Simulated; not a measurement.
# C: substituted relatives

The structure type of C is kept and its elements are changed: C → Pb; C → Ge. Wanted are volume, gap and formation energy of each.

Method: DFT r2SCAN, scalar-relativistic, plane waves, PAW.

2 further runs of the same task are left out: 2 set aside as unsound or not needed.

### 1 The starting structure

It takes space group Fmmm (No. 69, orthorhombic). Conventional cell: a = 2.456 Å, b = 4.253 Å, c = 7.116 Å, α = 90.00°, β = 90.00°, γ = 90.00°. Around C (site symmetry m2m) lie 3 C at 1.42 Å.

Coordinates:

```cif
data_structure
_symmetry_space_group_name_H-M 'P 1'
_symmetry_Int_Tables_number 1
_cell_length_a 2.4556
_cell_length_b 2.4556
_cell_length_c 7.1156
_cell_angle_alpha 90.000
_cell_angle_beta 90.000
_cell_angle_gamma 119.983
_cell_volume 37.17
loop_
_atom_site_label
_atom_site_type_symbol
_atom_site_fract_x
_atom_site_fract_y
_atom_site_fract_z
_atom_site_occupancy
C1 C 0.08332 0.91668 0.74992 1
C2 C 0.58332 0.41668 0.25008 1
C3 C 0.91668 0.08332 0.25008 1
C4 C 0.41668 0.58332 0.74992 1
```

It goes back to an entry of the Materials Project, which need not be the stable form.

This cell was relaxed beforehand with the same method: volume 9.29 Å³/atom, gap on the mesh none (metal).

### 2 C → Pb: the starting cell

Pb starts from the relaxed positions of C, with all lengths scaled by 1.524, a guess from tabulated radii.

### 3 A first look at the start (Pb)

Contents of input.yaml:

```yaml
crystal:
  lattice:
    - [1.8714665374, -3.2403897149, 0.0]
    - [1.8714665374, 3.2403897149, 0.0]
    - [0.0, 0.0, 10.842973145]
  atoms:
    - { symbol: Pb, position: [0.0833249879, 0.9166750121, 0.7499218063] }
    - { symbol: Pb, position: [0.5833249879, 0.4166750121, 0.2500781937] }
    - { symbol: Pb, position: [0.9166750121, 0.0833249879, 0.2500781937] }
    - { symbol: Pb, position: [0.4166750121, 0.5833249879, 0.7499218063] }
basis:
  ecutwfc: 500
kpoints:
  mp_grid: { grid: [6, 6, 2] }
hamiltonian:
  xc: r2scan
scf:
  occupations: { method: gaussian, width: 0.1 }
output:
  forces: true
  stress: true
  eigenvalues: true
```

The run is started by

```bash
> dft run input.yaml --threads 1 --pin off --max-ram 2560MiB --backend cpu --events-out ev --progress --plain --runs-dir out
```

Log, cut to the lines that bear on the results:

```text
Warning: RAYON_NUM_THREADS=1 ignored (pool sized by the plan → 1); use --threads N
[...]
Pseudopotentials: kind: paw
Pseudopotential: Pb, paw, valence charge 14, recommended cutoff 500 eV (meta_gga), Pb.paw
Functional definition: r2SCAN
[...]
Crystal: 4 atoms, lattice volume = 131.510 Å³
Basis set: ecut = 500 eV, 3315 PW (Γ), exchange–correlation on 120×120×320 points (64 copies of the dense FFT grid, shifted against one another)
Bands: 34, of which v1, the nominal top of the filled ones, is band 28 counted from 1 (27 counted from 0)
Symmetry: 8 space group operations
Space group: Cmme (ITA 67), of the structure as read, at distance tolerance 5.1e-5 Å
k-points: 26 of 72
[...]
SCF converged after 8 iterations
Free energy (F): -47655.379591 eV
[...]
E sigma→0 (E₀):  -47655.379492 eV
Entropy (-TS):   -0.000198 eV (-0.049 meV/atom)
Fermi energy:    10.441528 eV
[...]
--- Forces (eV/Å), atoms counted from 1 ---
  atom   1  Pb     0.00000000     0.03020035    -0.00000833
  atom   2  Pb     0.00000000     0.03020035     0.00000833
  atom   3  Pb     0.00000000    -0.03020035     0.00000833
  atom   4  Pb     0.00000000    -0.03020035    -0.00000833
[...]
--- Stress (GPa, compression-positive) ---
      151.947612       0.000000       0.000000
        0.000000     152.059788       0.000000
        0.000000       0.000000      -0.627594
  P = ⅓ Tr σ = 101.1266 GPa (1011.266 kbar)
--- Band table (eV; the first three rows and the last of 26) ---
[...]
```

Run time: 21 s. Hardware: 1 thread of Arm Neoverse V2, shared host; peak memory 0.7 GiB.

Read-out: pressure 101.1 GPa, largest force 0.03 eV/Å, gap on this mesh none (metal). Stress or forces are large, so a loose relaxation on a coarse mesh comes first.

### 4 A loose first relaxation (Pb)

Changes to input.yaml since step 3:

```diff
@@ -22 +22,6 @@
   eigenvalues: true
+relax:
+  adjacent_minimum: "off"
+  f_tol: 0.05
+  max_steps: 60
+  cell: { stress_tol: 0.5 }
```

The run is started by

```bash
> dft run input.yaml --threads 1 --pin off --max-ram 2560MiB --backend cpu --events-out ev --progress --plain --runs-dir out
```

Log:

```text
Warning: RAYON_NUM_THREADS=1 ignored (pool sized by the plan → 1); use --threads N
Engine: dft, aarch64-unknown-linux-gnu
Pseudopotentials: kind: paw
Pseudopotential: Pb, paw, valence charge 14, recommended cutoff 500 eV (meta_gga), Pb.paw
Functional definition: r2SCAN
  parameter k0 = 0.174
  parameter k1 = 0.065
  parameter a1 = 4.9479
  exchange = r2scan_x(k0 = k0, k1 = k1, a1 = a1)
  correlation = r2scan_c
Crystal: 4 atoms, lattice volume = 131.510 Å³
Basis set: ecut = 500 eV, 3315 PW (Γ), exchange–correlation on 120×120×320 points (64 copies of the dense FFT grid, shifted against one another)
Bands: 34, of which v1, the nominal top of the filled ones, is band 28 counted from 1 (27 counted from 0)
Symmetry: 8 space group operations
Space group: Cmme (ITA 67), of the structure as read, at distance tolerance 5.1e-5 Å
k-points: 26 of 72
Non-local potential: Pb, projectors of the file, l = 0: 2, l = 1: 2, l = 2: 2, l = 3: 2
PAW form: soft (Blöchl's): semilocal exchange-correlation on the pseudo side does not see the compensation charge
PAW frozen core: Pb, regenerated for the run's functional (the file was generated under x = pbe(κ = 0.804, μ = 0.2195149727645171), c = pbe(β = 0.06672455060314922))
PAW one-centre angular grid: Pb, 590 points (default); XC on 160 Gauss nodes
Initial density: superposition of atomic densities (neutral atoms: chi_scale 0, normalization atom), corrected by the library's trained network
Initial wavefunctions: pseudopotential atomic-orbital guess
Functional: x = r2scan, c = r2scan; τ floored in thin density (d = 2e-4 eV/Å³)
SCF iter   1: F=—  HF=-47655.123667 eV  |F-HF|=—  |Δ(HF+E_count)|=         —  Δρ=1.08e-2  dr2=1.18e-1  dr2_τ=3.99e-1  ethr=1.77e-3  ⟨swp⟩=22.9  Hψ=8551  notcnv=0
preconditioner: auto → Resta (q_TF=auto, 2.366 Å⁻¹)  ε∞=2.4  [insulator: Δε(μ)=0.303 eV  Ē_g=20.622 eV  σ=0.100 eV  W_gap=0.97  n_scr=38 (ndim 8)  ℏωp=24.2 eV  f_vac=0.268  D(μ)=0.04/eV (n_scr^D=0)  ε∞_Penn≈2.4]
SCF iter   2: F=—  HF=-47655.362711 eV  |F-HF|=—  |Δ(HF+E_count)|=   2.39e-1  Δρ=5.07e-3  dr2=2.62e-2  dr2_τ=5.21e-4  ethr=2.11e-4  ⟨swp⟩=5.7  Hψ=2380  notcnv=0  defer=49
SCF iter   3: F=—  HF=-47655.376969 eV  |F-HF|=—  |Δ(HF+E_count)|=   1.43e-2  Δρ=1.08e-3  dr2=2.35e-3  dr2_τ=4.61e-5  ethr=4.68e-5  ⟨swp⟩=4.3  Hψ=1557  notcnv=0  defer=48
SCF iter   4: F=—  HF=-47655.379366 eV  |F-HF|=—  |Δ(HF+E_count)|=   2.40e-3  Δρ=3.97e-4  dr2=2.03e-4  dr2_τ=2.72e-6  ethr=4.20e-6  ⟨swp⟩=5.5  Hψ=2030  notcnv=0  defer=48
SCF iter   5: F=—  HF=-47655.379579 eV  |F-HF|=—  |Δ(HF+E_count)|=   2.13e-4  Δρ=8.52e-5  dr2=5.20e-6  dr2_τ=4.58e-7  ethr=3.62e-7  ⟨swp⟩=4.7  Hψ=1857  notcnv=0  defer=48
SCF iter   6: F=—  HF=-47655.379590 eV  |F-HF|=—  |Δ(HF+E_count)|=   1.09e-5  Δρ=1.17e-5  dr2=4.31e-7  dr2_τ=8.30e-9  ethr=9.29e-9  ⟨swp⟩=5.7  Hψ=2393  notcnv=0  defer=48
SCF iter   7: F=—  HF=-47655.379591 eV  |F-HF|=—  |Δ(HF+E_count)|=   3.48e-7  Δρ=6.83e-6  dr2=3.68e-7  dr2_τ=6.34e-9  ethr=1.79e-10  ⟨swp⟩=38.4  Hψ=9687  notcnv=0
SCF iter   8: F=-47655.379591 eV  HF=-47655.379591 eV  |F-HF|=5.17e-8  |Δ(HF+E_count)|=   3.33e-8  Δρ=3.31e-6  dr2=6.60e-8  dr2_τ=1.01e-10  ethr=1.79e-10  ⟨swp⟩=7.7  Hψ=4699  notcnv=0
SCF 1 converged in 8 iterations: F = -47655.379591 eV  dr2 = 6.60e-8
relax step   1: F+E_penalty+E_count = -47655.37959055 eV  Δ(F+E_penalty+E_count) = +0.000e0 eV  max|allowed force component| = 3.020e-2 eV/Å  Δτ_max = 0.0000 Å  P = +101.127 GPa  Ω = 131.510 Å³  (8 SCF iters, dr2 threshold 1.00e-7 eV, accepted)
[... from here on, the SCF cycles and remarks between the steps are left out ...]
relax step   2: F+E_penalty+E_count = -47665.22754616 eV  Δ(F+E_penalty+E_count) = -9.848e0 eV  max|allowed force component| = 1.815e-2 eV/Å  Δτ_max = 0.0002 Å  P = +62.017 GPa  Ω = 144.610 Å³  energy of the carried Pulay correction = -1.468e-3 eV  (8 SCF iters, dr2 threshold 4.00e-7 eV, accepted)
relax step   3: F+E_penalty+E_count = -47671.54752724 eV  Δ(F+E_penalty+E_count) = -6.320e0 eV  max|allowed force component| = 2.241e-2 eV/Å  Δτ_max = 0.0000 Å  P = +38.871 GPa  Ω = 158.212 Å³  energy of the carried Pulay correction = -2.881e-3 eV  (7 SCF iters, dr2 threshold 4.00e-7 eV, accepted)
relax step   4: F+E_penalty+E_count = -47675.72162407 eV  Δ(F+E_penalty+E_count) = -4.174e0 eV  max|allowed force component| = 7.740e-3 eV/Å  Δτ_max = 0.0004 Å  P = +22.722 GPa  Ω = 172.628 Å³  energy of the carried Pulay correction = -4.276e-3 eV  (6 SCF iters, dr2 threshold 4.00e-7 eV, accepted)
relax step   5: F+E_penalty+E_count = -47678.18056829 eV  Δ(F+E_penalty+E_count) = -2.459e0 eV  max|allowed force component| = 2.680e-2 eV/Å  Δτ_max = 0.0028 Å  P = +13.011 GPa  Ω = 179.550 Å³  energy of the carried Pulay correction = -5.285e-3 eV  (7 SCF iters, dr2 threshold 4.00e-7 eV, accepted)
relax step   6: F+E_penalty+E_count = -47679.52915390 eV  Δ(F+E_penalty+E_count) = -1.349e0 eV  max|allowed force component| = 2.967e-2 eV/Å  Δτ_max = 0.0005 Å  P = +6.210 GPa  Ω = 191.744 Å³  energy of the carried Pulay correction = -6.488e-3 eV  (6 SCF iters, dr2 threshold 4.00e-7 eV, accepted)
relax step   7: F+E_penalty+E_count = -47680.15951136 eV  Δ(F+E_penalty+E_count) = -6.304e-1 eV  max|allowed force component| = 4.152e-2 eV/Å  Δτ_max = 0.0017 Å  P = +2.427 GPa  Ω = 199.733 Å³  energy of the carried Pulay correction = -7.438e-3 eV  (7 SCF iters, dr2 threshold 4.00e-7 eV, accepted)
relax step   8: F+E_penalty+E_count = -47680.40837053 eV  Δ(F+E_penalty+E_count) = -2.489e-1 eV  max|allowed force component| = 5.470e-2 eV/Å  Δτ_max = 0.0005 Å  P = +0.551 GPa  Ω = 198.444 Å³  energy of the carried Pulay correction = -7.802e-3 eV  (6 SCF iters, dr2 threshold 4.00e-7 eV, accepted)
relax step   9: F+E_penalty+E_count = -47680.60709170 eV  Δ(F+E_penalty+E_count) = -1.987e-1 eV  max|allowed force component| = 1.335e-1 eV/Å  Δτ_max = 0.0010 Å  P = -0.410 GPa  Ω = 191.395 Å³  energy of the carried Pulay correction = -7.686e-3 eV  (7 SCF iters, dr2 threshold 4.00e-7 eV, accepted)
relax step  10: F+E_penalty+E_count = -47680.87257136 eV  Δ(F+E_penalty+E_count) = -2.655e-1 eV  max|allowed force component| = 1.377e-1 eV/Å  Δτ_max = 0.0043 Å  P = -1.247 GPa  Ω = 182.434 Å³  energy of the carried Pulay correction = -7.363e-3 eV  (6 SCF iters, dr2 threshold 4.00e-7 eV, accepted)
relax step  11: F+E_penalty+E_count = -47681.13395866 eV  Δ(F+E_penalty+E_count) = -2.614e-1 eV  max|allowed force component| = 1.333e-1 eV/Å  Δτ_max = 0.0043 Å  P = -1.394 GPa  Ω = 171.995 Å³  energy of the carried Pulay correction = -6.854e-3 eV  (6 SCF iters, dr2 threshold 4.00e-7 eV, accepted)
relax step  12: F+E_penalty+E_count = -47681.35730068 eV  Δ(F+E_penalty+E_count) = -2.233e-1 eV  max|allowed force component| = 7.266e-3 eV/Å  Δτ_max = 0.0072 Å  P = -0.577 GPa  Ω = 160.100 Å³  energy of the carried Pulay correction = -6.134e-3 eV  (7 SCF iters, dr2 threshold 4.00e-7 eV, accepted)
relax step  13: F+E_penalty+E_count = -47681.51207457 eV  Δ(F+E_penalty+E_count) = -1.548e-1 eV  max|allowed force component| = 9.398e-3 eV/Å  Δτ_max = 0.0428 Å  P = -0.531 GPa  Ω = 150.888 Å³  energy of the carried Pulay correction = -5.647e-3 eV  (7 SCF iters, dr2 threshold 4.00e-7 eV, accepted)
relax step  14: F+E_penalty+E_count = -47681.73857377 eV  Δ(F+E_penalty+E_count) = -2.265e-1 eV  max|allowed force component| = 5.335e-2 eV/Å  Δτ_max = 0.0130 Å  P = +0.709 GPa  Ω = 140.356 Å³  energy of the carried Pulay correction = -4.931e-3 eV  (7 SCF iters, dr2 threshold 4.00e-7 eV, accepted)
relax step  15: F+E_penalty+E_count = -47681.97849375 eV  Δ(F+E_penalty+E_count) = -2.399e-1 eV  max|allowed force component| = 2.499e-1 eV/Å  Δτ_max = 0.0350 Å  P = +1.707 GPa  Ω = 130.167 Å³  energy of the carried Pulay correction = -4.205e-3 eV  (7 SCF iters, dr2 threshold 4.00e-7 eV, accepted)
relax step  16: F+E_penalty+E_count = -47681.34844057 eV  Δ(F+E_penalty+E_count) = +6.301e-1 eV  max|allowed force component| = 1.807e0 eV/Å  Δτ_max = 0.0962 Å  P = +1.096 GPa  Ω = 129.505 Å³  energy of the carried Pulay correction = -4.420e-3 eV  (8 SCF iters, dr2 threshold 4.00e-7 eV, rejected (line search))
relax step  17: F+E_penalty+E_count = -47681.99876639 eV  Δ(F+E_penalty+E_count) = -2.027e-2 eV  max|allowed force component| = 1.976e-2 eV/Å  Δτ_max = 0.0240 Å  P = -1.767 GPa  Ω = 133.994 Å³  energy of the carried Pulay correction = -4.741e-3 eV  (12 SCF iters, accepted)
relax step  18: F+E_penalty+E_count = -47682.01619567 eV  Δ(F+E_penalty+E_count) = -1.743e-2 eV  max|allowed force component| = 5.006e-2 eV/Å  Δτ_max = 0.0337 Å  P = +0.143 GPa  Ω = 131.366 Å³  energy of the carried Pulay correction = -4.433e-3 eV  (7 SCF iters, dr2 threshold 4.00e-7 eV, accepted)
relax step  19: F+E_penalty+E_count = -47682.01605295 eV  Δ(F+E_penalty+E_count) = +1.427e-4 eV  max|allowed force component| = 4.744e-2 eV/Å  Δτ_max = 0.0038 Å  P = +0.112 GPa  Ω = 130.827 Å³  energy of the carried Pulay correction = -4.404e-3 eV  (5 SCF iters, dr2 threshold 4.00e-7 eV, accepted)
relax step  20: F+E_penalty+E_count = -47682.56837613 eV  Δ(F+E_penalty+E_count) = -5.523e-1 eV  max|allowed force component| = 6.883e-3 eV/Å  Δτ_max = 0.0000 Å  P = +5.644 GPa  Ω = 130.827 Å³  stress off target by 9.35e0 GPa  SCF on the basis re-selected at this cell (its energy is not comparable with the rows above)  (7 SCF iters)
relax step  21: F+E_penalty+E_count = -47682.86142977 eV  Δ(F+E_penalty+E_count) = -2.931e-1 eV  max|allowed force component| = 3.891e-2 eV/Å  Δτ_max = 0.0057 Å  P = +2.682 GPa  Ω = 136.727 Å³  energy of the carried Pulay correction = -1.596e-4 eV  (7 SCF iters, dr2 threshold 4.00e-7 eV, accepted)
relax step  22: F+E_penalty+E_count = -47682.91192304 eV  Δ(F+E_penalty+E_count) = -5.049e-2 eV  max|allowed force component| = 1.065e-2 eV/Å  Δτ_max = 0.0186 Å  P = -0.515 GPa  Ω = 148.870 Å³  energy of the carried Pulay correction = -5.037e-4 eV  (7 SCF iters, dr2 threshold 4.00e-7 eV, accepted)
relax step  23: F+E_penalty+E_count = -47682.93838556 eV  Δ(F+E_penalty+E_count) = -2.646e-2 eV  max|allowed force component| = 1.644e-2 eV/Å  Δτ_max = 0.0149 Å  P = +0.069 GPa  Ω = 145.434 Å³  energy of the carried Pulay correction = -4.017e-4 eV  (7 SCF iters, dr2 threshold 4.00e-7 eV, accepted)
relax step  24: F+E_penalty+E_count = -47682.94970755 eV  Δ(F+E_penalty+E_count) = -1.132e-2 eV  max|allowed force component| = 6.344e-2 eV/Å  Δτ_max = 0.0097 Å  P = +0.081 GPa  Ω = 144.907 Å³  energy of the carried Pulay correction = -3.784e-4 eV  (6 SCF iters, dr2 threshold 4.00e-7 eV, accepted)
relax step  25: F+E_penalty+E_count = -47682.95498968 eV  Δ(F+E_penalty+E_count) = -5.282e-3 eV  max|allowed force component| = 5.335e-3 eV/Å  Δτ_max = 0.0116 Å  P = +0.054 GPa  Ω = 144.102 Å³  energy of the carried Pulay correction = -3.498e-4 eV  (8 SCF iters, dr2 threshold 2.52e-7 eV, accepted)
relax step  26: F+E_penalty+E_count = -47682.96396590 eV  Δ(F+E_penalty+E_count) = -8.976e-3 eV  max|allowed force component| = 4.647e-2 eV/Å  Δτ_max = 0.0130 Å  P = +0.002 GPa  Ω = 142.997 Å³  energy of the carried Pulay correction = -3.104e-4 eV  (8 SCF iters, accepted)
relax step  27: F+E_penalty+E_count = -47682.99445855 eV  Δ(F+E_penalty+E_count) = -3.049e-2 eV  max|allowed force component| = 9.501e-2 eV/Å  Δτ_max = 0.0176 Å  P = +0.236 GPa  Ω = 140.898 Å³  energy of the carried Pulay correction = -2.380e-4 eV  (7 SCF iters, dr2 threshold 4.00e-7 eV, accepted)
relax step  28: F+E_penalty+E_count = -47683.00094826 eV  Δ(F+E_penalty+E_count) = -6.490e-3 eV  max|allowed force component| = 1.742e-1 eV/Å  Δτ_max = 0.0149 Å  P = +0.106 GPa  Ω = 139.383 Å³  energy of the carried Pulay correction = -1.793e-4 eV  (6 SCF iters, dr2 threshold 4.00e-7 eV, accepted)
relax step  29: F+E_penalty+E_count = -47683.01489936 eV  Δ(F+E_penalty+E_count) = -1.395e-2 eV  max|allowed force component| = 5.654e-2 eV/Å  Δτ_max = 0.0147 Å  P = -0.394 GPa  Ω = 142.403 Å³  energy of the carried Pulay correction = -2.609e-4 eV  (7 SCF iters, dr2 threshold 4.00e-7 eV, accepted)
relax step  30: F+E_penalty+E_count = -47683.01864291 eV  Δ(F+E_penalty+E_count) = -3.744e-3 eV  max|allowed force component| = 1.910e-2 eV/Å  Δτ_max = 0.0029 Å  P = +0.068 GPa  Ω = 140.713 Å³  energy of the carried Pulay correction = -2.100e-4 eV  (6 SCF iters, dr2 threshold 4.00e-7 eV, accepted)
relax step  31: F+E_penalty+E_count = -47683.02024730 eV  Δ(F+E_penalty+E_count) = -1.604e-3 eV  max|allowed force component| = 1.890e-2 eV/Å  Δτ_max = 0.0000 Å  P = +0.075 GPa  Ω = 140.713 Å³  stress off target by 1.64e-1 GPa  SCF on the basis re-selected at this cell (its energy is not comparable with the rows above)  (5 SCF iters)
basis re-selected at this cell: Δ(F+E_penalty+E_count) = -1.604e-3 eV, ΔP = +0.007 GPa vs the last step (what re-selecting the basis moved, of the pressure what is left beyond the Pulay correction that the steps carried, after the strain that the cell walked since its last selection, with what the two solves' SCF thresholds leave and, on support functions, any second-order correction that the steps lacked; it is no measure of the basis error at this ecutwfc). The dense FFT grid was sized anew with the basis: this SCF ran on 45×45×40 points, the steps before it on 40×40×45, so part of this shift can come from that change (see relax.cell in the input reference). This SCF's stress stands 1.64e-1 GPa from its target on what of the cell is left free (relax.cell.stress_tol is 5.00e-1 GPa) and its largest allowed force component is 1.89e-2 eV/Å (relax.f_tol is 5.00e-2 eV/Å): within both
SCF converged after 5 iterations
Free energy (F): -47683.020247 eV
Harris-Foulkes:  -47683.020247 eV  (|F-HF|=5.09e-11)
Internal energy: -47683.007255 eV  (E = F + TS)
E sigma→0 (E₀):  -47683.013751 eV
Entropy (-TS):   -0.012992 eV (-3.248 meV/atom)
Fermi energy:    8.864183 eV
--- Per-component energies (eV) ---
  E_band       = -295.084581
  E_kinetic    = 1153.586264
  E_local      = -4815.630496  (includes V_loc(G=0)·N_el)
  E_nonlocal   = 1401.718899
  E_hartree    = 1939.257124
  E_xc         = -830.340024
  E_vxc        = -578.192799  (∫ρ·V_xc dr)
  E_paw        = -41737.571483  (= ΣΔE_a)
  E_vpaw       = -1378.284520  (= ΣTr[D̂ρ^β])
  E_aug_tail   = 0.000076  (compensation charges beyond the density's cutoff)
  E_vtau       = 43.203456  (kinetic-family band-sum trace: ∫τ·v_τ [+ j·A + Jᵃ·Aᵃ] dr)
  E_ewald      = -4797.889623
  E_core_change = 3.862010  (= ΣΔE_core)
  E_smearing   = -0.012992  (= −TS)
  E_closure    = 0.000000  (closes the sum)
  Σ components = -47683.020247   (vs F -47683.020247, Δ=0.00e0)
--- Forces (eV/Å), atoms counted from 1 ---
  atom   1  Pb    -0.00000000    -0.01890291     0.00258396
  atom   2  Pb    -0.00000000    -0.01890291    -0.00258396
  atom   3  Pb     0.00000000     0.01890291    -0.00258396
  atom   4  Pb     0.00000000     0.01890291     0.00258396
  max |Σ_I F_I| component: 5.55e-17 eV/Å
--- Stress (GPa, compression-positive) ---
        0.163713       0.000000      -0.000000
        0.000000       0.007885      -0.000000
       -0.000000      -0.000000       0.053280
  P = ⅓ Tr σ = 0.0750 GPa (0.750 kbar)
--- Band table (eV; the first three rows and the last of 26) ---
  k-point 0: bands = ["-9.0619", "-9.0565", "-9.0143", "-9.0098", "-8.9156", "-8.9127", "-8.9091", "-8.8801", "-8.8708", "-8.8373", "-8.7676", "-8.7332", "-8.7240", "-8.6708", "-8.6533", "-8.6525", "-8.6344", "-8.6287", "-8.6123", "-8.5890", "-3.1112", "0.7774", "1.8523", "2.6950", "5.3776", "5.8448", "6.7148", "8.7056", "9.5611", "10.4123", "11.1217", "11.8295", "11.8714", "13.3642"]
[... 3 lines left out ...]
--- Relaxed structure (29 steps of the walk, 28 accepted, 2 SCFs on fresh bases) ---
  F+E_penalty+E_count = -47683.02024730 eV   max|allowed force component| = 1.890e-2 eV/Å   (the final SCF, on the basis selected at the relaxed cell)
  cell:  # Å, volume = 140.7127 Å³
    - [2.423337853679895, -5.420680704624009, 0.0]
    - [2.423337853679895, 5.420680704624009, 0.0]
    - [0.0, 0.0, 5.355937132583606]
  atoms:
    - { symbol: Pb, position: [0.09605409439603085, 0.9039459056039691, 0.7497954521020709] }
    - { symbol: Pb, position: [0.5960540943960307, 0.40394590560396926, 0.2502045478979295] }
    - { symbol: Pb, position: [0.9039459056039691, 0.09605409439603085, 0.2502045478979295] }
    - { symbol: Pb, position: [0.40394590560396926, 0.5960540943960307, 0.7497954521020709] }
```

Wall time 7.8 min (1 thread of Arm Neoverse V2, shared host); peak memory 0.8 GiB.

Relaxation path:

| step | E - E(step 1) (eV/cell) | largest force component (eV/Å) | pressure (GPa) | volume (Å³) |
| --- | --- | --- | --- | --- |
| 1 | 0.0000 | 0.0302 | 101.13 | 131.51 |
| 2 | -9.8480 | 0.0182 | 62.02 | 144.61 |
| 3 | -16.1679 | 0.0224 | 38.87 | 158.21 |
| 4 | -20.3420 | 0.0077 | 22.72 | 172.63 |
| 5 | -22.8010 | 0.0268 | 13.01 | 179.55 |
| 6 | -24.1496 | 0.0297 | 6.21 | 191.74 |
| 7 | -24.7799 | 0.0415 | 2.43 | 199.73 |
| 8 | -25.0288 | 0.0547 | 0.55 | 198.44 |
| 9 | -25.2275 | 0.1335 | -0.41 | 191.39 |
| 10 | -25.4930 | 0.1377 | -1.25 | 182.43 |
| 11 | -25.7544 | 0.1333 | -1.39 | 171.99 |
| 12 | -25.9777 | 0.0073 | -0.58 | 160.10 |
| 13 | -26.1325 | 0.0094 | -0.53 | 150.89 |
| 14 | -26.3590 | 0.0533 | 0.71 | 140.36 |
| 15 | -26.5989 | 0.2499 | 1.71 | 130.17 |
| 16 | -25.9689 | 1.8069 | 1.10 | 129.51 |
| 17 | -26.6192 | 0.0198 | -1.77 | 133.99 |
| 18 | -26.6366 | 0.0501 | 0.14 | 131.37 |
| 19 | -26.6365 | 0.0474 | 0.11 | 130.83 |
| 20 | -27.1888 | 0.0069 | 5.64 | 130.83 |
| 21 | -27.4818 | 0.0389 | 2.68 | 136.73 |
| 22 | -27.5323 | 0.0106 | -0.52 | 148.87 |
| 23 | -27.5588 | 0.0164 | 0.07 | 145.43 |
| 24 | -27.5701 | 0.0634 | 0.08 | 144.91 |
| 25 | -27.5754 | 0.0053 | 0.05 | 144.10 |
| 26 | -27.5844 | 0.0465 | 0.00 | 143.00 |
| 27 | -27.6149 | 0.0950 | 0.24 | 140.90 |
| 28 | -27.6214 | 0.1742 | 0.11 | 139.38 |
| 29 | -27.6353 | 0.0565 | -0.39 | 142.40 |
| 30 | -27.6391 | 0.0191 | 0.07 | 140.71 |
| 31 | -27.6407 | 0.0189 | 0.07 | 140.71 |

Step 1 is the start. Steps 20, 31 each repeat the geometry before them on a plane-wave basis chosen anew, so the energy can jump there without any move. Step 16 was tried and not accepted.

Lengths and angles in the start's conventional setting:

|  | before | after | change |
| --- | --- | --- | --- |
| a (Å) | 3.743 | 4.847 | +29.5 % |
| b (Å) | 6.481 | 10.841 | +67.3 % |
| c (Å) | 10.843 | 5.356 | -50.6 % |
| volume (Å³/atom) | 32.88 | 35.18 | +7.0 % |
| shortest distance (Å) | 2.160 | 3.195 | +47.9 % |
| space group (0.01 Å) | Fmmm | Fmmm | same |

Forces and stress were held to the start's 8 operations: a distortion of lower symmetry was not tested.

(Continued in part 2 of 4.)
